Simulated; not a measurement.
**C3H11AlS: single points with varied inputs**

How do the results and run time of C3H11AlS respond when the settings are drawn wide?

The runs use an electronic-structure code, Gaussian basis; the settings change from run to run.

## (1) The relaxed structure

The geometry comes from an earlier relaxation with PBE0-D4 in a triple-zeta def2 set; it is a stationary point, not always the lowest conformer.

16 atoms, charge 0, spin multiplicity 1.

Atoms are counted from 1 here; the program's logs count them from 0.

Bond lengths: C1–Al2 1.974 Å, C1–H6 1.097 Å, C1–H7 1.095 Å, C1–H8 1.095 Å, Al2–C3 1.972 Å, Al2–C4 1.972 Å, Al2–S5 2.597 Å, C3–H9 1.095 Å, C3–H10 1.095 Å, C3–H11 1.096 Å, C4–H12 1.095 Å, C4–H13 1.096 Å, C4–H14 1.095 Å, S5–H15 1.344 Å, S5–H16 1.344 Å. Angles: Al2–C1–H6 110.2°, Al2–C1–H7 112.9°, Al2–C1–H8 112.9°, H6–C1–H7 106.3°, H6–C1–H8 106.3°, H7–C1–H8 107.7°, C1–Al2–C3 118.2°, C1–Al2–C4 118.2°, C1–Al2–S5 98.9°, C3–Al2–C4 118.9°, C3–Al2–S5 96.4°, C4–Al2–S5 96.4°, Al2–C3–H9 113.0°, Al2–C3–H10 112.8°, Al2–C3–H11 110.1°, H9–C3–H10 107.7°, H9–C3–H11 106.3°, H10–C3–H11 106.5° and more.

## (2) B97/x2c-TZVPPall

This run has atoms shaken by 0.03 Å, high accuracy.

The input, in.yaml:

```yaml
crystal:
  periodic: [false, false, false]
  atoms:
    - {symbol: C, position_ang: [-0.478156, 1.221207, -1.311831]}
    - {symbol: Al, position_ang: [0.229147, -0.068811, -0.162395]}
    - {symbol: C, position_ang: [1.978136, 0.173084, 0.760257]}
    - {symbol: C, position_ang: [-0.368885, -1.973405, -0.487661]}
    - {symbol: S, position_ang: [-1.261190, 0.216534, 1.931598]}
    - {symbol: H, position_ang: [0.076525, 1.286622, -2.266982]}
    - {symbol: H, position_ang: [-0.342986, 2.305666, -0.933110]}
    - {symbol: H, position_ang: [-1.539884, 1.203571, -1.594214]}
    - {symbol: H, position_ang: [2.031986, 1.201436, 1.195426]}
    - {symbol: H, position_ang: [2.130051, -0.483906, 1.643589]}
    - {symbol: H, position_ang: [2.798013, 0.044283, 0.068695]}
    - {symbol: H, position_ang: [-0.178509, -2.643718, 0.301812]}
    - {symbol: H, position_ang: [0.192891, -2.353742, -1.389415]}
    - {symbol: H, position_ang: [-1.327587, -2.050637, -0.784659]}
    - {symbol: H, position_ang: [-1.092290, 1.602012, 1.971395]}
    - {symbol: H, position_ang: [-2.372906, 0.407489, 1.256499]}
basis:
  gaussian: {orbitals: x2c-TZVPPall}
hamiltonian: {xc: {name: B97}}
accuracy: high
```

Started as:

```bash
$ dft run in.yaml --threads 4 --pin off --events-out ev --progress --plain --max-ram 11315MiB
```

What it wrote:

```text
Functional definition: B97
  name "B97"
  cite "Becke, J. Chem. Phys. 107, 8554 (1997) doi:10.1063/1.475007"
  parameter cx = 0.1943
  parameter cx0 = 0.8094
  parameter cx1 = 0.5073
  parameter cx2 = 0.7481
  parameter css0 = 0.1737
  parameter css1 = 2.3487
  parameter css2 = -2.4868
  parameter cos0 = 0.9454
  parameter cos1 = 0.7471
  parameter cos2 = -4.5961
  exchange = spin_sum(e_x_unif_s*poly(b97_u_x, cx0, cx1, cx2)) + cx*exact_x
  correlation = spin_sum(e_c_pw_same_spin*poly(b97_u_same, css0, css1, css2))
      + integral(e_c_pw_opposite_spin*poly(b97_u_opposite, cos0, cos1, cos2))
5991 factors; integrals over basis functions are off by at most 2.8e-7 eV
mean field evaluation 1: about -20745.3061 eV, gradient 9.2e1 eV
mean field evaluation 2: about -20711.7789 eV, gradient 1.2e2 eV
mean field evaluation 4: about -20764.4875 eV, gradient 7.5e0 eV
mean field evaluation 8: about -20764.6875 eV, gradient 1.2e0 eV
mean field evaluation 16: about -20764.6911 eV, gradient 5.1e-4 eV
mean field -20764.69113392 eV, -763.0883243584 hartree, gradient 1.9e-8 eV, S^2 0.000000; 0 other end points of the search recorded, 0 dependent functions left out
reference -20764.69113695 eV, -763.0883244699 hartree; 29, 29 occupied and 302, 302 virtual orbitals, 5991 factors
Total energy: -20764.69113695 eV, -763.0883244699 hartree
Relativity: scalar
```

It took 64 s on 4 threads of Arm Neoverse V2, shared host; peak memory 3.9 GiB.

## (3) r2SCANh/cc-pVTZ-DK

The input, in.yaml:

```yaml
crystal:
  periodic: [false, false, false]
  atoms:
    - {symbol: C, position_ang: [-0.487703, 1.300617, -1.334698]}
    - {symbol: Al, position_ang: [0.213215, -0.128167, -0.166682]}
    - {symbol: C, position_ang: [1.927080, 0.181903, 0.758413]}
    - {symbol: C, position_ang: [-0.358473, -1.982629, -0.517960]}
    - {symbol: S, position_ang: [-1.308709, 0.258982, 1.901809]}
    - {symbol: H, position_ang: [0.044146, 1.301270, -2.293624]}
    - {symbol: H, position_ang: [-0.357560, 2.301615, -0.909604]}
    - {symbol: H, position_ang: [-1.549687, 1.175372, -1.571713]}
    - {symbol: H, position_ang: [2.021135, 1.197526, 1.157295]}
    - {symbol: H, position_ang: [2.096866, -0.516698, 1.583971]}
    - {symbol: H, position_ang: [2.761383, 0.047224, 0.059791]}
    - {symbol: H, position_ang: [-0.166603, -2.653510, 0.325583]}
    - {symbol: H, position_ang: [0.194342, -2.390957, -1.372337]}
    - {symbol: H, position_ang: [-1.420690, -2.063019, -0.772180]}
    - {symbol: H, position_ang: [-1.161540, 1.593158, 1.962818]}
    - {symbol: H, position_ang: [-2.470400, 0.354716, 1.233419]}
basis:
  gaussian: {orbitals: cc-pVTZ-DK}
hamiltonian: {xc: {name: r2SCANh}}
output: {forces: true}
```

Same command.

What it wrote, cut to the lines that bear on the results:

```text
Functional definition: r2SCANh
  name "r2SCANh"
  cite "Bursch, Neugebauer, Ehlert & Grimme, J. Chem. Phys. 156, 134105 (2022) doi:10.1063/5.0086040"
  cite "Furness, Kaplan, Ning, Perdew & Sun, J. Phys. Chem. Lett. 11, 8208 (2020) doi:10.1021/acs.jpclett.0c02405"
  cite "Furness, Kaplan, Ning, Perdew & Sun, J. Phys. Chem. Lett. 11, 9248 (2020) doi:10.1021/acs.jpclett.0c03077"
  parent r2scan
[...]
1695 factors; their error is unknown
[...]
mean field -20764.67601747 eV, -763.0877688391 hartree, gradient 2.1e-5 eV, S^2 0.000000; 0 other end points of the search recorded, 0 dependent functions left out
[...]
reference -20764.67603099 eV, -763.0877693359 hartree; 29, 29 occupied and 283, 283 virtual orbitals, 1695 factors
Total energy: -20764.67603099 eV, -763.0877693359 hartree
Relativity: scalar
[...]
Atom 6 at    -0.357560     2.301615    -0.909604 Å, force    -0.018496    -0.061770    -0.048948 eV/Å
Atom 7 at    -1.549687     1.175372    -1.571713 Å, force     0.076315     0.027440     0.003722 eV/Å
Atom 8 at     2.021135     1.197526     1.157295 Å, force     0.013432    -0.076941    -0.021321 eV/Å
Atom 9 at     2.096866    -0.516698     1.583971 Å, force     0.008050     0.060030    -0.056787 eV/Å
Atom 10 at     2.761383     0.047224     0.059791 Å, force    -0.043196     0.015156     0.069315 eV/Å
Atom 11 at    -0.166603    -2.653510     0.325583 Å, force    -0.021536     0.031798    -0.073712 eV/Å
Atom 12 at     0.194342    -2.390957    -1.372337 Å, force    -0.053224     0.006642     0.063549 eV/Å
Atom 13 at    -1.420690    -2.063019    -0.772180 Å, force     0.077839    -0.015524     0.015527 eV/Å
Atom 14 at    -1.161540     1.593158     1.962818 Å, force    -0.009482     0.011103    -0.004118 eV/Å
Atom 15 at    -2.470400     0.354716     1.233419 Å, force    -0.007521     0.011920    -0.004212 eV/Å
Dipole moment:    -0.448897     0.259641     0.363653 e Å
```

Run time: 13 s. Hardware: 4 threads of Arm Neoverse V2, shared host; peak memory 1.2 GiB.

Largest force 0.083 eV/Å, dipole 3.04 D.

## (4) r2SCAN/STO-3G

Set apart from the defaults: unrestricted orbitals, a point charge of 0.50 e beside it.

in.yaml: that of step 3 with these lines changed.

```diff
@@ -20,4 +20,5 @@
 basis:
-  gaussian: {orbitals: cc-pVTZ-DK}
-hamiltonian: {xc: {name: r2SCANh}}
+  gaussian: {orbitals: STO-3G, point_charges: [{charge: 0.50, position_ang: [7.325, -0.724, 0.649]}]}
+magnetization: {spin_polarized: true, initial_magnetization: 0}
+hamiltonian: {xc: {name: r2SCAN}}
 output: {forces: true}
```

Launched as before.

What it wrote, cut to the lines that bear on the results:

```text
Functional definition: r2SCAN
  name "r2SCAN"
  cite "Furness, Kaplan, Ning, Perdew & Sun, J. Phys. Chem. Lett. 11, 8208 (2020) doi:10.1021/acs.jpclett.0c02405"
  cite "Furness, Kaplan, Ning, Perdew & Sun, J. Phys. Chem. Lett. 11, 9248 (2020) doi:10.1021/acs.jpclett.0c03077"
  parent r2scan
[...]
548 factors; integrals over basis functions are off by at most 7.4e-5 eV
[...]
mean field -20483.39380756 eV, -752.7508382847 hartree, gradient 5.1e-5 eV, S^2 0.000000; 0 other end points of the search recorded, 0 dependent functions left out
[...]
reference -20483.39381623 eV, -752.7508386036 hartree; 29, 29 occupied and 15, 15 virtual orbitals, 548 factors
Total energy: -20483.39381623 eV, -752.7508386036 hartree
Atom 0 at    -0.487703     1.300617    -1.334698 Å, force     0.492480    -0.840627     0.652733 eV/Å
[...]
Atom 6 at    -0.357560     2.301615    -0.909604 Å, force    -0.045981     0.057663     0.016598 eV/Å
Atom 7 at    -1.549687     1.175372    -1.571713 Å, force    -0.046738     0.028328     0.018336 eV/Å
Atom 8 at     2.021135     1.197526     1.157295 Å, force    -0.014491     0.029257     0.062424 eV/Å
Atom 9 at     2.096866    -0.516698     1.583971 Å, force    -0.013042    -0.007231     0.077090 eV/Å
Atom 10 at     2.761383     0.047224     0.059791 Å, force     0.065136     0.001818    -0.002009 eV/Å
Atom 11 at    -0.166603    -2.653510     0.325583 Å, force    -0.037246    -0.031935     0.053172 eV/Å
Atom 12 at     0.194342    -2.390957    -1.372337 Å, force    -0.009298    -0.062561    -0.022664 eV/Å
Atom 13 at    -1.420690    -2.063019    -0.772180 Å, force    -0.042885    -0.000250     0.039714 eV/Å
Atom 14 at    -1.161540     1.593158     1.962818 Å, force    -0.035438     0.584064    -0.008439 eV/Å
Atom 15 at    -2.470400     0.354716     1.233419 Å, force    -0.491488     0.132670    -0.270889 eV/Å
Dipole moment:    -0.585005     0.317111     0.423072 e Å
```

Run time: 2.6 s. Hardware: 4 threads of Arm Neoverse V2, shared host.

Largest force 1.482 eV/Å, dipole 3.79 D, ⟨S²⟩ 0.000.

## (5) r2SCAN0/aug-cc-pVTZ

Options: multiplicity 3, finite nuclei, relativity set to none.

in.yaml: that of step 4 with these lines changed.

```diff
@@ -20,5 +20,5 @@
 basis:
-  gaussian: {orbitals: STO-3G, point_charges: [{charge: 0.50, position_ang: [7.325, -0.724, 0.649]}]}
-magnetization: {spin_polarized: true, initial_magnetization: 0}
-hamiltonian: {xc: {name: r2SCAN}}
+  gaussian: {orbitals: aug-cc-pVTZ, nuclear_model: gaussian}
+magnetization: {spin_polarized: true, initial_magnetization: 2}
+hamiltonian: {xc: {name: r2SCAN0}, pseudopotentials: {relativity: none}}
 output: {forces: true}
```

Launched as before.

What it wrote, cut to the lines that bear on the results:

```text
Functional definition: r2SCAN0
  name "r2SCAN0"
  cite "Bursch, Neugebauer, Ehlert & Grimme, J. Chem. Phys. 156, 134105 (2022) doi:10.1063/5.0086040"
  cite "Furness, Kaplan, Ning, Perdew & Sun, J. Phys. Chem. Lett. 11, 8208 (2020) doi:10.1021/acs.jpclett.0c02405"
  cite "Furness, Kaplan, Ning, Perdew & Sun, J. Phys. Chem. Lett. 11, 9248 (2020) doi:10.1021/acs.jpclett.0c03077"
  parent r2scan
[...]
2010 factors; their error is unknown
[...]
mean field -20715.78082637 eV, -761.2909037087 hartree, gradient 1.3e-7 eV, S^2 2.015558; 8 other end points of the search recorded, 0 dependent functions left out
[...]
reference -20715.78086944 eV, -761.2909052914 hartree; 30, 28 occupied and 461, 463 virtual orbitals, 2010 factors
Total energy: -20715.78086944 eV, -761.2909052914 hartree
Atom 0 at    -0.487703     1.300617    -1.334698 Å, force    -1.002232     1.107299    -0.077055 eV/Å
[...]
Atom 6 at    -0.357560     2.301615    -0.909604 Å, force    -0.032877    -0.270954    -0.012709 eV/Å
Atom 7 at    -1.549687     1.175372    -1.571713 Å, force     0.236030    -0.017228     0.137113 eV/Å
Atom 8 at     2.021135     1.197526     1.157295 Å, force    -0.022761    -0.183654    -0.051385 eV/Å
Atom 9 at     2.096866    -0.516698     1.583971 Å, force    -0.085283     0.124217    -0.175539 eV/Å
Atom 10 at     2.761383     0.047224     0.059791 Å, force    -0.071033     0.010892     0.060943 eV/Å
Atom 11 at    -0.166603    -2.653510     0.325583 Å, force    -0.026071     0.180239    -0.143755 eV/Å
Atom 12 at     0.194342    -2.390957    -1.372337 Å, force    -0.044950     0.038160     0.073296 eV/Å
Atom 13 at    -1.420690    -2.063019    -0.772180 Å, force     0.180848     0.009287     0.064929 eV/Å
Atom 14 at    -1.161540     1.593158     1.962818 Å, force    -0.745437     2.903526    -0.245083 eV/Å
Atom 15 at    -2.470400     0.354716     1.233419 Å, force    -2.436707     1.303199    -1.183506 eV/Å
Dipole moment:    -0.137234     0.181546    -0.064945 e Å
```

Wall time 8.2 min (4 threads of Arm Neoverse V2, shared host); peak memory 4.8 GiB.

Largest force 4.917 eV/Å, dipole 1.14 D, ⟨S²⟩ 2.016.

## (6) PBE0/cc-pVDZ

Set apart from the defaults: high accuracy.

in.yaml: that of step 5 with these lines changed.

```diff
@@ -20,5 +20,5 @@
 basis:
-  gaussian: {orbitals: aug-cc-pVTZ, nuclear_model: gaussian}
-magnetization: {spin_polarized: true, initial_magnetization: 2}
-hamiltonian: {xc: {name: r2SCAN0}, pseudopotentials: {relativity: none}}
+  gaussian: {orbitals: cc-pVDZ}
+hamiltonian: {xc: {name: PBE0}}
+accuracy: high
 output: {forces: true}
```

Same command.

What it wrote, cut to the lines that bear on the results:

```text
Functional definition: PBE0
  name "PBE0"
  cite "Adamo & Barone, J. Chem. Phys. 110, 6158 (1999) doi:10.1063/1.478522"
  cite "Perdew, Burke & Ernzerhof, Phys. Rev. Lett. 77, 3865 (1996) doi:10.1103/PhysRevLett.77.3865"
  parent pbe
[...]
3263 factors; integrals over basis functions are off by at most 9.2e-9 eV
[...]
mean field -20712.53283832 eV, -761.1715423491 hartree, gradient 4.9e-9 eV, S^2 0.000000; 0 other end points of the search recorded, 0 dependent functions left out
[...]
reference -20712.53284175 eV, -761.1715424754 hartree; 29, 29 occupied and 104, 104 virtual orbitals, 3263 factors
Total energy: -20712.53284175 eV, -761.1715424754 hartree
Atom 0 at    -0.487703     1.300617    -1.334698 Å, force     0.014662    -0.096789     0.138067 eV/Å
Atom 1 at     0.213215    -0.128167    -0.166682 Å, force     0.071743    -0.036979    -0.069132 eV/Å
[...]
Atom 6 at    -0.357560     2.301615    -0.909604 Å, force     0.041306     0.292624     0.102459 eV/Å
Atom 7 at    -1.549687     1.175372    -1.571713 Å, force    -0.298873    -0.029122    -0.086482 eV/Å
Atom 8 at     2.021135     1.197526     1.157295 Å, force     0.042830     0.287010     0.106805 eV/Å
Atom 9 at     2.096866    -0.516698     1.583971 Å, force     0.060304    -0.200038     0.226207 eV/Å
Atom 10 at     2.761383     0.047224     0.059791 Å, force     0.235568    -0.036993    -0.193698 eV/Å
Atom 11 at    -0.166603    -2.653510     0.325583 Å, force     0.061280    -0.196935     0.228404 eV/Å
Atom 12 at     0.194342    -2.390957    -1.372337 Å, force     0.152724    -0.117040    -0.239521 eV/Å
Atom 13 at    -1.420690    -2.063019    -0.772180 Å, force    -0.295735    -0.033545    -0.083987 eV/Å
Atom 14 at    -1.161540     1.593158     1.962818 Å, force     0.037032     0.327723     0.031443 eV/Å
Atom 15 at    -2.470400     0.354716     1.233419 Å, force    -0.292739     0.014616    -0.153599 eV/Å
Dipole moment:    -0.464433     0.284680     0.349052 e Å
```

Run time: 9 s. Hardware: 4 threads of Arm Neoverse V2, shared host; peak memory 0.72 GiB.

Largest force 0.415 eV/Å, dipole 3.11 D.

(Part 1 of 2 ends here.)
